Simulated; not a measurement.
**C₃H₅ClSi: a short trajectory**

Aim: follow C₃H₅ClSi for 30 steps at constant energy (1000 K) and see how far bonds stretch and how energy moves between motion and potential.

Computed with an electronic-structure code, Gaussian basis. Level: revPBE/6-31G* with D4 dispersion.

## (1) The geometry

The structure was relaxed beforehand with PBE0-D4 in a triple-zeta def2 set.

SMILES `CC1=C(Cl)[SiH2]1`, 10 atoms, charge 0, spin multiplicity 1.

Atoms are counted from 1 here; the program's logs count them from 0.

Bond lengths: C1–C2 1.476 Å, C1–H6 1.093 Å, C1–H7 1.093 Å, C1–H8 1.093 Å, C2–C3 1.329 Å, C2–Si5 1.828 Å, C3–Cl4 1.707 Å, C3–Si5 1.797 Å, Si5–H9 1.484 Å, Si5–H10 1.484 Å. Angles: C2–C1–H6 110.5°, C2–C1–H7 110.5°, C2–C1–H8 111.4°, H6–C1–H7 106.8°, H6–C1–H8 108.7°, H7–C1–H8 108.7°, C1–C2–C3 138.6°, C1–C2–Si5 154.1°, C3–C2–Si5 67.3°, C2–C3–Cl4 134.7°, C2–C3–Si5 69.7°, Cl4–C3–Si5 155.6°, C2–Si5–C3 43.0°, C2–Si5–H9 121.9°, C2–Si5–H10 121.8°, C3–Si5–H9 121.9°, C3–Si5–H10 121.9°, H9–Si5–H10 110.9°.

## (2) Dynamics

in.yaml reads:

```yaml
crystal:
  periodic: [false, false, false]
  atoms:
    - {symbol: C, position_ang: [-1.103433, -0.986270, 0.562302]}
    - {symbol: C, position_ang: [-0.073020, -0.078753, 0.020318]}
    - {symbol: C, position_ang: [0.416384, 0.282292, -1.161016]}
    - {symbol: Cl, position_ang: [0.084495, -0.146700, -2.779049]}
    - {symbol: Si, position_ang: [1.262408, 1.161684, 0.158702]}
    - {symbol: H, position_ang: [-0.654548, -1.709562, 1.247908]}
    - {symbol: H, position_ang: [-1.844555, -0.423941, 1.136239]}
    - {symbol: H, position_ang: [-1.616214, -1.529694, -0.234796]}
    - {symbol: H, position_ang: [0.979306, 2.587512, 0.458058]}
    - {symbol: H, position_ang: [2.632277, 0.792330, 0.594334]}
basis:
  gaussian: {orbitals: "6-31G*"}
hamiltonian: {xc: {name: revPBE}, dispersion: d4}
md: {timestep: 0.5 fs, n_steps: 30, ensemble: nve, temperature: 1000, initial_velocities: maxwell_boltzmann, seed: 952}
```

Launch:

```
$ dft run in.yaml --threads 4 --pin off --events-out ev --progress --plain --max-ram 10444MiB
```

Standard output (excerpt; [...] marks lines left out):

```text
Functional definition: revPBE
  name "revPBE"
  cite "Zhang & Yang, Phys. Rev. Lett. 80, 890 (1998) doi:10.1103/PhysRevLett.80.890"
  cite "Perdew, Burke & Ernzerhof, Phys. Rev. Lett. 77, 3865 (1996) doi:10.1103/PhysRevLett.77.3865"
[...]
1142 factors; their error is unknown
[...]
mean field -23585.23875481 eV, -866.7415375904 hartree, gradient 2.1e-5 eV, S^2 0.000000; 0 other end points of the search recorded, 0 dependent functions left out
[...]
reference -23585.23879607 eV, -866.7415391066 hartree; 27, 27 occupied and 66, 66 virtual orbitals, 1142 factors
md step     0: t =     0.00 fs  T =  1000.0 K  F+E_penalty+E_count = -23585.96270751 eV  E_kin = 1.034080 eV  conserved = -23584.92862752 eV  (30 SCF iters)
[...]
md step     7: t =     3.50 fs  T =   723.3 K  F+E_penalty+E_count = -23585.67416884 eV  E_kin = 0.747969 eV  conserved = -23584.92619986 eV  (33 SCF iters, 3 dispersion substeps)
[...]
md step    14: t =     7.00 fs  T =   679.6 K  F+E_penalty+E_count = -23585.62959988 eV  E_kin = 0.702787 eV  conserved = -23584.92681245 eV  (33 SCF iters, 3 dispersion substeps)
[...]
md step    21: t =    10.50 fs  T =   682.5 K  F+E_penalty+E_count = -23585.63345674 eV  E_kin = 0.705722 eV  conserved = -23584.92773436 eV  (33 SCF iters, 3 dispersion substeps)
[...]
md step    28: t =    14.00 fs  T =   419.6 K  F+E_penalty+E_count = -23585.35981579 eV  E_kin = 0.433932 eV  conserved = -23584.92588333 eV  (33 SCF iters, 3 dispersion substeps)
[...]
md step    29: t =    14.50 fs  T =   412.7 K  F+E_penalty+E_count = -23585.35301868 eV  E_kin = 0.426714 eV  conserved = -23584.92630512 eV  (33 SCF iters, 3 dispersion substeps)
[...]
md step    30: t =    15.00 fs  T =   413.5 K  F+E_penalty+E_count = -23585.35434884 eV  E_kin = 0.427632 eV  conserved = -23584.92671677 eV  (30 SCF iters, 3 dispersion substeps)
Total energy: -23585.35439085 eV, -866.7457871364 hartree
Atom 0 at    -1.237527    -1.038588     0.490720 Å, force    -0.129514     0.314010     2.559173 eV/Å
Atom 1 at    -0.011245    -0.244290     0.144022 Å, force     1.535234     2.107098    -3.085159 eV/Å
Atom 2 at     0.472495     0.227526    -1.103113 Å, force    -0.948430    -1.041184     2.316993 eV/Å
Atom 3 at     0.055662    -0.149148    -2.804148 Å, force     0.135903     0.174731     0.911951 eV/Å
Atom 4 at     1.325293     1.268338     0.175592 Å, force    -1.370634    -1.730343    -1.159590 eV/Å
Atom 5 at    -1.123746    -1.909784     1.219823 Å, force     0.413515     0.639660    -0.865849 eV/Å
Atom 6 at    -1.967921    -0.381890     1.085239 Å, force     0.597903    -0.434810    -0.927810 eV/Å
Atom 7 at    -1.683070    -1.385951    -0.427887 Å, force    -0.484091    -0.276234    -0.592412 eV/Å
Atom 8 at     0.935337     2.702377     0.198136 Å, force    -0.041660     0.253597     0.336030 eV/Å
Atom 9 at     2.790692     1.054840     0.227537 Å, force     0.291773    -0.006524     0.506672 eV/Å
Dipole moment:    -0.091045     0.051189     0.440241 e Å
```

Run time: 31 s. Hardware: 4 threads of Intel Xeon Platinum 8488C, shared host.

## (3) Frames and traces

One row in 2; energies are counted from the first frame:

```csv
time (fs),T (K),potential (meV),conserved (meV),C2–Si5 (Å)
0.0,1000,0.0,0.00,1.828
1.0,946,56.2,0.76,1.834
2.0,835,173.0,2.26,1.841
3.0,747,264.1,2.65,1.849
4.0,710,302.2,2.17,1.860
5.0,699,313.6,1.85,1.874
6.0,691,321.0,1.74,1.889
7.0,680,333.1,1.82,1.906
8.0,668,345.0,2.11,1.924
9.0,672,341.5,2.09,1.943
10.0,685,327.2,1.33,1.960
11.0,666,346.3,0.67,1.977
12.0,584,432.0,1.36,1.991
13.0,478,542.4,2.70,2.003
14.0,420,602.9,2.75,2.012
15.0,414,608.4,1.91,2.019
```

Positions (Å) and forces (eV/Å) at 15.0 fs:

```xyz
10

C    -1.238   -1.039    0.491   -0.130    0.314    2.559
C    -0.011   -0.244    0.144    1.535    2.107   -3.085
C     0.472    0.228   -1.103   -0.948   -1.041    2.317
Cl    0.056   -0.149   -2.804    0.136    0.175    0.912
Si    1.325    1.268    0.176   -1.371   -1.730   -1.160
H    -1.124   -1.910    1.220    0.414    0.640   -0.866
H    -1.968   -0.382    1.085    0.598   -0.435   -0.928
H    -1.683   -1.386   -0.428   -0.484   -0.276   -0.592
H     0.935    2.702    0.198   -0.042    0.254    0.336
H     2.791    1.055    0.228    0.292   -0.007    0.507
```

## (4) Outcome

```
                              quantity                          value
                                length             30 steps of 0.5 fs
     temperature, first and last frame                    1000, 414 K
              temperature, second half  mean 581 K, from 413 to 685 K
                swing of the potential                        610 meV
largest change of the conserved energy                       2.93 meV
                       range of C2–Si5               1.828 to 2.019 Å
```

The conserved energy moves by 2.93 meV, 0.5 % of the potential's swing, so the step is short enough for this stretch. C2–Si5 swings most, by 0.19 Å; no bond breaks. A run of 15 fs gives no averages.
